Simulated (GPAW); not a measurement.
Here is a GPAW 26.7.0 calculation.

Contents of run.py:

```python
from ase import Atoms
from ase.dft.bandgap import bandgap
from ase.io import write
from ase.units import Bohr, GPa
from gpaw import GPAW, PW, setup_paths
from gpaw.elf import elf_from_dft_calculation

setup_paths.insert(0, '.')

atoms = Atoms(['Cu', 'Cl', 'Cl'],
              cell=[[4.520648, 0.0, 0.0],
                    [0.0, 4.520648, 0.0],
                    [0.0, 0.0, 4.317712]],
              scaled_positions=[[0.0, 0.0, 0.0],
                                [0.0, 0.5, 0.0],
                                [0.5, 0.0, 0.0]],
              pbc=True)

calc = GPAW(mode=PW(600),
            xc='PBEsol',
            kpts={'size': (6, 6, 6), 'gamma': True},
            occupations={'name': 'fermi-dirac', 'width': 0.05},
            nbands=25,
            convergence={'density': 1e-05, 'energy': 1e-05},
            maxiter=150,
            txt='gpaw.txt')
atoms.calc = calc
energy = atoms.get_potential_energy()
forces = atoms.get_forces()
stress = atoms.get_stress()
calc.write('gs.gpw')
write('result.traj', atoms)
print(f'Energy: {energy:.6f} eV')
print('Forces (eV/A):')
print(forces.round(4))
print('Stress (GPa):', (stress / GPa).round(3))
print('Fermi level:', round(calc.get_fermi_level(), 4), 'eV')
print(f'Gap: {bandgap(calc)[0]:.4f} eV, direct: {bandgap(calc, direct=True)[0]:.4f} eV')

# fields on the real-space grid
write('density.cube', atoms, data=calc.get_pseudo_density() * Bohr**3)
write('potential.cube', atoms, data=calc.get_electrostatic_potential())
write('elf.cube', atoms, data=elf_from_dft_calculation(calc).data)
```

Potentials or basis: PAW data sets generated in the run's folder for this functional, pw.

Launch:

```console
$ gpaw-setup -f PBEsol Cl Cu
$ OMP_NUM_THREADS=1 python run.py
```

Task: Predict the band gap on the k mesh.

Result: None (metal or under the smearing width).

Task: Estimate the pressure.

Result: -1.3 GPa.

Stress tensor (GPa, compression positive):
```
-1.90  0.00  0.00
 0.00 -1.90  0.00
 0.00  0.00 -0.06
```

Caveat: with these Cu and Au data sets, volumes or pressures lay over 1.5 % or 2 GPa off other programs in two to four cells of ten; this functional lacks dispersion, which binds the layers, so the pressure and a relaxed spacing across them are unreliable; an odd number of electrons without spin polarisation forces a metal; a magnetic or distorted state may lie lower; the run has no spin polarisation; semilocal functionals often make such compounds metallic where correlation or magnetic order opens a gap, which also shifts bond lengths. With open d or f shells a metallic result of PBEsol can be an artefact of self-interaction; +U or a hybrid may open a gap.

Time and hardware: the PBEsol single point behind this (3 atoms in its input) needed 53 s on one thread of Arm Neoverse V2. The host was shared with other jobs, which can slow a run.
